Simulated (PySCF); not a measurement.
# CsH: changing the method, part 2 of 4

PySCF 2.14.0; each run moves one setting of the base script, with the edits that it forces.

**4. Geometry optimisation**

Edit 2 changes step after the SCF: gradient → optimize.

Contents of input.py:

```python
from pyscf import gto, dft
from pyscf.geomopt.geometric_solver import optimize

mol = gto.M(
    atom='Cs 0 0 0; H 0 0 2.525',
    basis='jorge-tzp-dkh',
    charge=0,
    spin=0,
    verbose=4,
)
mf = dft.RKS(mol, xc='lda,vwn')
mf = mf.sfx2c1e()
mf.kernel()
mol_eq = optimize(mf, maxsteps=30)
print('optimised geometry (angstrom)')
print(mol_eq.tostring('raw'))
print('orbital energies (hartree):', mf.mo_energy[..., max(0, mol.nelec[1]-3):mol.nelec[0]+3].round(4))
```

The run is started by

```console
$ python input.py
```

The program printed:

```text
[... 56 set-up lines left out, the same as in an earlier log ...]
init E= -7773.54864068553
  HOMO = -0.26225255248468  LUMO = -0.0999734903421361  gap/eV = 4.41584
cycle= 1 E= -7775.53520848615  delta_E= -1.99  |g|= 0.398  |ddm|= 2.99
  HOMO = -0.0460941446051431  LUMO = 0.0201567247156378  gap/eV = 1.80278
cycle= 2 E= -7775.1689394188  delta_E= 0.366  |g|= 0.561  |ddm|= 2.74
  HOMO = -0.186813345725807  LUMO = -0.0452867408480326  gap/eV = 3.85114
cycle= 3 E= -7775.5523985532  delta_E= -0.383  |g|= 0.23  |ddm|= 2.73
  HOMO = -0.139469859903207  LUMO = -0.0457520010982813  gap/eV = 2.55019
cycle= 4 E= -7775.57703591215  delta_E= -0.0246  |g|= 0.0881  |ddm|= 0.474
  HOMO = -0.11345703172018  LUMO = -0.0420484519920516  gap/eV = 1.94313
cycle= 5 E= -7775.58269003848  delta_E= -0.00565  |g|= 0.0267  |ddm|= 0.294
  HOMO = -0.112611074861946  LUMO = -0.0442978825068678  gap/eV = 1.85890
cycle= 6 E= -7775.58295903648  delta_E= -0.000269  |g|= 0.00825  |ddm|= 0.0619
  HOMO = -0.110709048008203  LUMO = -0.0445659369250366  gap/eV = 1.79985
cycle= 7 E= -7775.58301616076  delta_E= -5.71e-05  |g|= 0.00262  |ddm|= 0.0443
  HOMO = -0.111572177209442  LUMO = -0.0449402246359836  gap/eV = 1.81315
cycle= 8 E= -7775.58302083661  delta_E= -4.68e-06  |g|= 0.000759  |ddm|= 0.012
  HOMO = -0.111447418876946  LUMO = -0.0449622230129405  gap/eV = 1.80915
cycle= 9 E= -7775.58302136915  delta_E= -5.33e-07  |g|= 9.04e-05  |ddm|= 0.00277
  HOMO = -0.111432262742114  LUMO = -0.0449614786853716  gap/eV = 1.80876
cycle= 10 E= -7775.58302137595  delta_E= -6.8e-09  |g|= 1.2e-05  |ddm|= 0.000333
  HOMO = -0.11142939593032  LUMO = -0.044960521374247  gap/eV = 1.80871
cycle= 11 E= -7775.58302137608  delta_E= -1.27e-10  |g|= 1.47e-06  |ddm|= 3.85e-05
  HOMO = -0.111428200863712  LUMO = -0.0449601287669568  gap/eV = 1.80869
Extra cycle  E= -7775.58302137607  delta_E= 5.46e-12  |g|= 3.44e-06  |ddm|= 1.74e-05
converged SCF energy = -7775.58302137607
Create scanner for <class 'pyscf.grad.rks.Gradients'>
Create scanner for <class 'pyscf.x2c.sfx2c1e.sfX2C1eRKS'>
input.py

Current date and time:

#|     Arguments passed to driver run_optimizer():      |#
logIni                    <dir>
maxiter                   30
----------------------------------------------------------
Custom engine selected.
Bonds will be generated from interatomic distances less than 1.20 times sum of covalent radii
6 internal coordinates being used (instead of 6 Cartesians)
Internal coordinate system (atoms numbered from 1):
Distance 1-2
Translation-X 1-2
Translation-Y 1-2
Translation-Z 1-2
Rotation-A 1-2
Rotation-B 1-2
Rotation-C 1-2
> ===== Optimization Info: ====
> Job type: Energy minimization
> Maximum number of optimization cycles: 30
> Initial / maximum trust radius (Angstrom): 0.100 / 0.300
> Convergence Criteria:
> Will converge when all 5 criteria are reached:
>  |Delta-E| < 1.00e-06
>  RMS-Grad  < 3.00e-04
>  Max-Grad  < 4.50e-04
>  RMS-Disp  < 1.20e-03
>  Max-Disp  < 1.80e-03
> === End Optimization Info ===

Geometry optimization cycle 1
Cartesian coordinates (Angstrom)
 Atom        New coordinates             dX        dY        dZ
  Cs   0.000000   0.000000   0.000000    0.000000  0.000000  0.000000
   H   0.000000   0.000000   2.525000    0.000000  0.000000  0.000000

WARN: Mole.unit (angstrom) is changed to Bohr

New geometry
   1 Cs     0.000000000000   0.000000000000   0.000000000000 AA    0.000000000000   0.000000000000   0.000000000000 Bohr
   2 H      0.000000000000   0.000000000000   2.525000000000 AA    0.000000000000   0.000000000000   4.771558464527 Bohr

******** <class 'pyscf.scf.hf.sfX2C1eRKS_Scanner'> ********
method = sfX2C1eRKS_Scanner
initial guess = minao
damping factor = 0
level_shift factor = 0
DIIS = <class 'pyscf.scf.diis.CDIIS'>
diis_start_cycle = 1
diis_space = 8
diis_damp = 0
SCF conv_tol = 1e-09
SCF conv_tol_grad = None
SCF max_cycles = 50
direct_scf = True
direct_scf_tol = 1e-13
XC library pyscf.dft.libxc version 7.0.0
    S. Lehtola, C. Steigemann, M. J.T. Oliveira, and M. A.L. Marques.,  SoftwareX 7, 1–5 (2018)
XC functionals = lda,vwn
    P. A. M. Dirac.,  Math. Proc. Cambridge Philos. Soc. 26, 376 (1930)
    F. Bloch.,  Z. Phys. 57, 545 (1929)
    S. H. Vosko, L. Wilk, and M. Nusair.,  Can. J. Phys. 58, 1200 (1980)
radial grids:
    Treutler-Ahlrichs [JCP 102, 346 (1995); DOI:10.1063/1.469408] (M4) radial grids

becke partition: Becke, JCP 88, 2547 (1988); DOI:10.1063/1.454033
pruning grids: <function nwchem_prune>
grids dens level: 3
symmetrized grids: False
atomic radii adjust function: <function treutler_atomic_radii_adjust>
small_rho_cutoff = 0

******** <class 'pyscf.x2c.sfx2c1e.SpinFreeX2CHelper'> ********
approx = 1e
xuncontract = 1
Set gradient conv threshold to 3.16228e-05
tot grids = 33520
init E= -7775.58302137607
  HOMO = -0.111430690805419  LUMO = -0.0449606856280833  gap/eV = 1.80874
cycle= 1 E= -7775.58302137601  delta_E= 5.64e-11  |g|= 8.18e-06  |ddm|= 4.03e-05
  HOMO = -0.111424874523355  LUMO = -0.0449593888622117  gap/eV = 1.80862
Extra cycle  E= -7775.58302137579  delta_E= 2.24e-10  |g|= 1.93e-05  |ddm|= 9.41e-05
converged SCF energy = -7775.58302137579

******** <class 'pyscf.grad.rhf.Gradients_Scanner'> for <class 'pyscf.scf.hf.sfX2C1eRKS_Scanner'> ********
unit = Eh/Bohr
grid_response = False
--------------- sfX2C1eRKS_Scanner gradients ---------------
         x                y                z
0 Cs    -0.0000000000     0.0000000000    -0.0037717109
1 H     0.0000000000    -0.0000000000     0.0037790033
----------------------------------------------
cycle 1: E = -7775.58302138  dE = -7775.58  norm(grad) = 0.00533916
Step    0 : Gradient = 3.775e-03/3.779e-03 (rms/max) Energy = -7775.5830213758
Hessian Eigenvalues: 2.49477e-02 5.00000e-02 5.00000e-02 ... 5.00000e-02 5.00000e-02 5.00000e-02

Geometry optimization cycle 2
Cartesian coordinates (Angstrom)
 Atom        New coordinates             dX        dY        dZ
  Cs   0.000000  -0.000000   0.039963    0.000000 -0.000000  0.039963
   H  -0.000000   0.000000   2.484882   -0.000000  0.000000 -0.040118
New geometry
   1 Cs     0.000000000035  -0.000000000049   0.039963320513 AA    0.000000000065  -0.000000000092   0.075519730798 Bohr
   2 H     -0.000000000032   0.000000000048   2.484882320822 AA   -0.000000000061   0.000000000090   4.695747038128 Bohr

******** <class 'pyscf.scf.hf.sfX2C1eRKS_Scanner'> ********
method = sfX2C1eRKS_Scanner
initial guess = minao
damping factor = 0
level_shift factor = 0
DIIS = <class 'pyscf.scf.diis.CDIIS'>
diis_start_cycle = 1
diis_space = 8
diis_damp = 0
SCF conv_tol = 1e-09
SCF conv_tol_grad = None
SCF max_cycles = 50
direct_scf = True
direct_scf_tol = 1e-13
XC library pyscf.dft.libxc version 7.0.0
    S. Lehtola, C. Steigemann, M. J.T. Oliveira, and M. A.L. Marques.,  SoftwareX 7, 1–5 (2018)
XC functionals = lda,vwn
    P. A. M. Dirac.,  Math. Proc. Cambridge Philos. Soc. 26, 376 (1930)
    F. Bloch.,  Z. Phys. 57, 545 (1929)
    S. H. Vosko, L. Wilk, and M. Nusair.,  Can. J. Phys. 58, 1200 (1980)
radial grids:
    Treutler-Ahlrichs [JCP 102, 346 (1995); DOI:10.1063/1.469408] (M4) radial grids

becke partition: Becke, JCP 88, 2547 (1988); DOI:10.1063/1.454033
pruning grids: <function nwchem_prune>
grids dens level: 3
symmetrized grids: False
atomic radii adjust function: <function treutler_atomic_radii_adjust>
small_rho_cutoff = 0

******** <class 'pyscf.x2c.sfx2c1e.SpinFreeX2CHelper'> ********
approx = 1e
xuncontract = 1
Set gradient conv threshold to 3.16228e-05
tot grids = 33520
init E= -7775.58506041353
  HOMO = -0.113967919100166  LUMO = -0.0447975244605208  gap/eV = 1.88222
cycle= 1 E= -7775.58318271227  delta_E= 0.00188  |g|= 0.00863  |ddm|= 0.084
  HOMO = -0.107498356396218  LUMO = -0.0425034553239092  gap/eV = 1.76860
cycle= 2 E= -7775.58299417037  delta_E= 0.000189  |g|= 0.017  |ddm|= 0.0881
  HOMO = -0.111677179324312  LUMO = -0.0435772878648004  gap/eV = 1.85309
cycle= 3 E= -7775.58323786589  delta_E= -0.000244  |g|= 0.00316  |ddm|= 0.0665
  HOMO = -0.111502935636098  LUMO = -0.0436234116962892  gap/eV = 1.84710
cycle= 4 E= -7775.5832412264  delta_E= -3.36e-06  |g|= 0.000229  |ddm|= 0.00634
  HOMO = -0.111464400333547  LUMO = -0.0436254589393013  gap/eV = 1.84599
cycle= 5 E= -7775.58324126437  delta_E= -3.8e-08  |g|= 6.27e-05  |ddm|= 0.0011
  HOMO = -0.11146453006161  LUMO = -0.0436258405097631  gap/eV = 1.84598
cycle= 6 E= -7775.58324126514  delta_E= -7.69e-10  |g|= 2.68e-06  |ddm|= 0.000185
  HOMO = -0.111464192226278  LUMO = -0.0436265947991252  gap/eV = 1.84596
Extra cycle  E= -7775.58324126514  delta_E= 9.09e-13  |g|= 3.13e-06  |ddm|= 1.87e-05
converged SCF energy = -7775.58324126514

******** <class 'pyscf.grad.rhf.Gradients_Scanner'> for <class 'pyscf.scf.hf.sfX2C1eRKS_Scanner'> ********
unit = Eh/Bohr
grid_response = False
--------------- sfX2C1eRKS_Scanner gradients ---------------
         x                y                z
0 Cs    -0.0000000000    -0.0000000000     0.0010769354
1 H     0.0000000000     0.0000000000    -0.0010654419
----------------------------------------------
cycle 2: E = -7775.58324127  dE = -0.000219889  norm(grad) = 0.00151491
Step    1 : Displace = 4.004e-02/4.004e-02 (rms/max) Trust = 1.000e-01 (=) Grad = 1.071e-03/1.077e-03 (rms/max) E (change) = -7775.5832412651 (-2.199e-04) Quality = 0.770
Hessian Eigenvalues: 3.20258e-02 5.00000e-02 5.00000e-02 ... 5.00000e-02 5.00000e-02 5.00003e-02

Geometry optimization cycle 3
Cartesian coordinates (Angstrom)
 Atom        New coordinates             dX        dY        dZ
  Cs   0.000000  -0.000000   0.031019    0.000000  0.000000 -0.008944
   H  -0.000000   0.000000   2.493637   -0.000000 -0.000000  0.008755
New geometry
   1 Cs     0.000000000054  -0.000000000028   0.031018901903 AA    0.000000000102  -0.000000000052   0.058617229282 Bohr
   2 H     -0.000000000050   0.000000000026   2.493637224228 AA   -0.000000000095   0.000000000050   4.712291407812 Bohr

******** <class 'pyscf.scf.hf.sfX2C1eRKS_Scanner'> ********
method = sfX2C1eRKS_Scanner
initial guess = minao
damping factor = 0
level_shift factor = 0
DIIS = <class 'pyscf.scf.diis.CDIIS'>
diis_start_cycle = 1
diis_space = 8
diis_damp = 0
SCF conv_tol = 1e-09
SCF conv_tol_grad = None
SCF max_cycles = 50
direct_scf = True
direct_scf_tol = 1e-13
XC library pyscf.dft.libxc version 7.0.0
    S. Lehtola, C. Steigemann, M. J.T. Oliveira, and M. A.L. Marques.,  SoftwareX 7, 1–5 (2018)
XC functionals = lda,vwn
    P. A. M. Dirac.,  Math. Proc. Cambridge Philos. Soc. 26, 376 (1930)
    F. Bloch.,  Z. Phys. 57, 545 (1929)
    S. H. Vosko, L. Wilk, and M. Nusair.,  Can. J. Phys. 58, 1200 (1980)
radial grids:
    Treutler-Ahlrichs [JCP 102, 346 (1995); DOI:10.1063/1.469408] (M4) radial grids

becke partition: Becke, JCP 88, 2547 (1988); DOI:10.1063/1.454033
pruning grids: <function nwchem_prune>
grids dens level: 3
symmetrized grids: False
atomic radii adjust function: <function treutler_atomic_radii_adjust>
small_rho_cutoff = 0

******** <class 'pyscf.x2c.sfx2c1e.SpinFreeX2CHelper'> ********
approx = 1e
xuncontract = 1
Set gradient conv threshold to 3.16228e-05
tot grids = 33520
init E= -7775.58308311939
  HOMO = -0.110771383076046  LUMO = -0.0435747123837005  gap/eV = 1.82851
cycle= 1 E= -7775.58325307212  delta_E= -0.00017  |g|= 0.00222  |ddm|= 0.0197
  HOMO = -0.112562595904716  LUMO = -0.0442087117638996  gap/eV = 1.86000
cycle= 2 E= -7775.58324017933  delta_E= 1.29e-05  |g|= 0.00449  |ddm|= 0.0231
  HOMO = -0.111459109485265  LUMO = -0.0439381657711424  gap/eV = 1.83734
cycle= 3 E= -7775.58325703189  delta_E= -1.69e-05  |g|= 0.000637  |ddm|= 0.0166
  HOMO = -0.111466258919648  LUMO = -0.043918650423632  gap/eV = 1.83806
cycle= 4 E= -7775.58325714586  delta_E= -1.14e-07  |g|= 3.54e-05  |ddm|= 0.00128
  HOMO = -0.111467744329797  LUMO = -0.0439165244058537  gap/eV = 1.83816
cycle= 5 E= -7775.58325714635  delta_E= -4.87e-10  |g|= 1.49e-05  |ddm|= 0.000178
  HOMO = -0.111466469763155  LUMO = -0.0439163676859895  gap/eV = 1.83813
Extra cycle  E= -7775.58325714635  delta_E= -9.09e-13  |g|= 1.28e-05  |ddm|= 8.58e-05
converged SCF energy = -7775.58325714635

******** <class 'pyscf.grad.rhf.Gradients_Scanner'> for <class 'pyscf.scf.hf.sfX2C1eRKS_Scanner'> ********
unit = Eh/Bohr
grid_response = False
--------------- sfX2C1eRKS_Scanner gradients ---------------
         x                y                z
0 Cs    -0.0000000000     0.0000000000    -0.0000939681
1 H     0.0000000000    -0.0000000000     0.0001051197
----------------------------------------------
cycle 3: E = -7775.58325715  dE = -1.58812e-05  norm(grad) = 0.000140997
Step    2 : Displace = 8.850e-03/8.850e-03 (rms/max) Trust = 1.414e-01 (+) Grad = 9.970e-05/1.051e-04 (rms/max) E (change) = -7775.5832571463 (-1.588e-05) Quality = 0.886
Hessian Eigenvalues: 3.49997e-02 5.00000e-02 5.00000e-02 ... 5.00000e-02 5.00000e-02 5.00007e-02

Geometry optimization cycle 4
Cartesian coordinates (Angstrom)
 Atom        New coordinates             dX        dY        dZ
  Cs   0.000000  -0.000000   0.031661    0.000000 -0.000000  0.000642
   H  -0.000000   0.000000   2.492775   -0.000000  0.000000 -0.000862
New geometry
   1 Cs     0.000000000056  -0.000000000035   0.031660639161 AA    0.000000000107  -0.000000000067   0.059829936943 Bohr
   2 H     -0.000000000053   0.000000000035   2.492774911276 AA   -0.000000000100   0.000000000065   4.710661872499 Bohr

******** <class 'pyscf.scf.hf.sfX2C1eRKS_Scanner'> ********
method = sfX2C1eRKS_Scanner
initial guess = minao
damping factor = 0
level_shift factor = 0
DIIS = <class 'pyscf.scf.diis.CDIIS'>
diis_start_cycle = 1
diis_space = 8
diis_damp = 0
SCF conv_tol = 1e-09
SCF conv_tol_grad = None
SCF max_cycles = 50
direct_scf = True
direct_scf_tol = 1e-13
XC library pyscf.dft.libxc version 7.0.0
    S. Lehtola, C. Steigemann, M. J.T. Oliveira, and M. A.L. Marques.,  SoftwareX 7, 1–5 (2018)
XC functionals = lda,vwn
    P. A. M. Dirac.,  Math. Proc. Cambridge Philos. Soc. 26, 376 (1930)
    F. Bloch.,  Z. Phys. 57, 545 (1929)
    S. H. Vosko, L. Wilk, and M. Nusair.,  Can. J. Phys. 58, 1200 (1980)
radial grids:
    Treutler-Ahlrichs [JCP 102, 346 (1995); DOI:10.1063/1.469408] (M4) radial grids

becke partition: Becke, JCP 88, 2547 (1988); DOI:10.1063/1.454033
pruning grids: <function nwchem_prune>
grids dens level: 3
symmetrized grids: False
atomic radii adjust function: <function treutler_atomic_radii_adjust>
small_rho_cutoff = 0

******** <class 'pyscf.x2c.sfx2c1e.SpinFreeX2CHelper'> ********
approx = 1e
xuncontract = 1
Set gradient conv threshold to 3.16228e-05
tot grids = 33520
init E= -7775.5832763821
  HOMO = -0.111525938730038  LUMO = -0.0439195472536946  gap/eV = 1.83966
cycle= 1 E= -7775.58325727845  delta_E= 1.91e-05  |g|= 0.000191  |ddm|= 0.00166
  HOMO = -0.111373478081414  LUMO = -0.0438666202273015  gap/eV = 1.83696
cycle= 2 E= -7775.58325717967  delta_E= 9.88e-08  |g|= 0.00039  |ddm|= 0.00202
  HOMO = -0.111468315092037  LUMO = -0.0438899704512177  gap/eV = 1.83890
cycle= 3 E= -7775.58325730798  delta_E= -1.28e-07  |g|= 5.55e-05  |ddm|= 0.00146
  HOMO = -0.111467655244257  LUMO = -0.0438915770654766  gap/eV = 1.83884
cycle= 4 E= -7775.58325730886  delta_E= -8.79e-10  |g|= 3.28e-06  |ddm|= 0.000105
  HOMO = -0.111466433424677  LUMO = -0.0438915607238579  gap/eV = 1.83881
Extra cycle  E= -7775.58325730885  delta_E= 1.18e-11  |g|= 4.92e-06  |ddm|= 3.13e-05
converged SCF energy = -7775.58325730885

******** <class 'pyscf.grad.rhf.Gradients_Scanner'> for <class 'pyscf.scf.hf.sfX2C1eRKS_Scanner'> ********
unit = Eh/Bohr
grid_response = False
--------------- sfX2C1eRKS_Scanner gradients ---------------
         x                y                z
0 Cs    -0.0000000000    -0.0000000000     0.0000031331
1 H     0.0000000000     0.0000000000     0.0000080647
----------------------------------------------
cycle 4: E = -7775.58325731  dE = -1.625e-07  norm(grad) = 8.65193e-06
Step    3 : Displace = 7.520e-04/7.520e-04 (rms/max) Trust = 2.000e-01 (+) Grad = 6.118e-06/8.065e-06 (rms/max) E (change) = -7775.5832573088 (-1.625e-07) Quality = 1.139
Hessian Eigenvalues: 3.49997e-02 5.00000e-02 5.00000e-02 ... 5.00000e-02 5.00000e-02 5.00007e-02
Converged! =D

    #| If this code has benefited your research, please support us by citing: |#
    #| Wang, L.-P.; Song, C.C. (2016) "Geometry optimization made simple with |#
    #| translation and rotation coordinates", J. Chem, Phys. 144, 214108.     |#
    #|                                     |#
optimised geometry (angstrom)
Cs          0.00000000       -0.00000000        0.03166064
H          -0.00000000        0.00000000        2.49277491
orbital energies (hartree): [-0.4928 -0.4859 -0.1114 -0.045   0.023   0.1856]
```

Wall time 26 s (1 thread, shared host).


Along the way:

```tsv
step	energy from step 1 (hartree)
1	0.000000
2	-0.000220
3	-0.000236
4	-0.000236
```

The bond:

```tsv
bond	before (Å)	after (Å)	change (Å)
Cs1–H2	2.525	2.461	-0.064
```

**5. B3lyp5**

Edit 3 changes functional: lda,vwn → b3lyp5.

Contents of input.py:

```python
from pyscf import gto, dft

mol = gto.M(
    atom='Cs 0 0 0; H 0 0 2.525',
    basis='jorge-tzp-dkh',
    charge=0,
    spin=0,
    verbose=4,
)
mf = dft.RKS(mol, xc='b3lyp5')
mf = mf.sfx2c1e()
mf.kernel()
mf.nuc_grad_method().kernel()
mf.dip_moment()
print('orbital energies (hartree):', mf.mo_energy[..., max(0, mol.nelec[1]-3):mol.nelec[0]+3].round(4))
```

The run is started by

```console
$ python input.py
```

The program printed:

```text
[... 36 set-up lines left out, the same as in an earlier log ...]
XC functionals = b3lyp5
[... 2 set-up lines left out, the same as in an earlier log ...]
    A. D. Becke.,  Phys. Rev. A 38, 3098 (1988)
    C. Lee, W. Yang, and R. G. Parr.,  Phys. Rev. B 37, 785 (1988)
    B. Miehlich, A. Savin, H. Stoll, and H. Preuss.,  Chem. Phys. Lett. 157, 200 (1989)
[... 17 set-up lines left out, the same as in an earlier log ...]
init E= -7780.3914631834
  HOMO = -0.271556938379209  LUMO = -0.0875117328540225  gap/eV = 5.00813
cycle= 1 E= -7782.38492889297  delta_E= -1.99  |g|= 0.342  |ddm|= 2.56
  HOMO = -0.0514319552793618  LUMO = 0.000811799560114679  gap/eV = 1.42162
cycle= 2 E= -7782.19774979154  delta_E= 0.187  |g|= 0.501  |ddm|= 1.96
  HOMO = -0.171815291975197  LUMO = -0.0378514797088458  gap/eV = 3.64534
cycle= 3 E= -7782.41910246997  delta_E= -0.221  |g|= 0.129  |ddm|= 1.78
  HOMO = -0.136699992696542  LUMO = -0.0341576552481362  gap/eV = 2.79032
cycle= 4 E= -7782.42804777668  delta_E= -0.00895  |g|= 0.0353  |ddm|= 0.346
  HOMO = -0.130414625379204  LUMO = -0.0310788267691295  gap/eV = 2.70306
cycle= 5 E= -7782.42852974045  delta_E= -0.000482  |g|= 0.00607  |ddm|= 0.109
  HOMO = -0.129877184527447  LUMO = -0.030649128378939  gap/eV = 2.70013
cycle= 6 E= -7782.42854901837  delta_E= -1.93e-05  |g|= 0.00077  |ddm|= 0.0178
  HOMO = -0.129725642054743  LUMO = -0.0306321321301453  gap/eV = 2.69647
cycle= 7 E= -7782.42854940423  delta_E= -3.86e-07  |g|= 0.000273  |ddm|= 0.004
  HOMO = -0.129840572915052  LUMO = -0.0306588061655404  gap/eV = 2.69887
cycle= 8 E= -7782.42854944749  delta_E= -4.33e-08  |g|= 1.86e-05  |ddm|= 0.000663
  HOMO = -0.129849234006532  LUMO = -0.0306602692749087  gap/eV = 2.69907
cycle= 9 E= -7782.42854944781  delta_E= -3.21e-10  |g|= 5.55e-06  |ddm|= 0.000124
  HOMO = -0.12985414777362  LUMO = -0.0306613697917681  gap/eV = 2.69917
Extra cycle  E= -7782.42854944782  delta_E= -1.82e-12  |g|= 5.53e-06  |ddm|= 2.48e-05
converged SCF energy = -7782.42854944782

******** <class 'pyscf.grad.rks.Gradients'> for <class 'pyscf.x2c.sfx2c1e.sfX2C1eRKS'> ********
unit = Eh/Bohr
grid_response = False
--------------- sfX2C1eRKS gradients ---------------
         x                y                z
0 Cs    -0.0000000000     0.0000000000    -0.0012505043
1 H     0.0000000000    -0.0000000000     0.0012618323
----------------------------------------------
Dipole moment(X, Y, Z, Debye): -0.00000,  0.00000, -7.99069
orbital energies (hartree): [-0.5269 -0.5191 -0.1299 -0.0307  0.032   0.23  ]
```

Run time: 8.8 s. Hardware: 1 thread, shared host.

Outcome: E(SCF) = -7782.428549 Eh, 9 cycles, μ = 7.99 D, gradient on the second atom 0.0013 Eh/bohr.

(Part 2 of 4 ends here.)
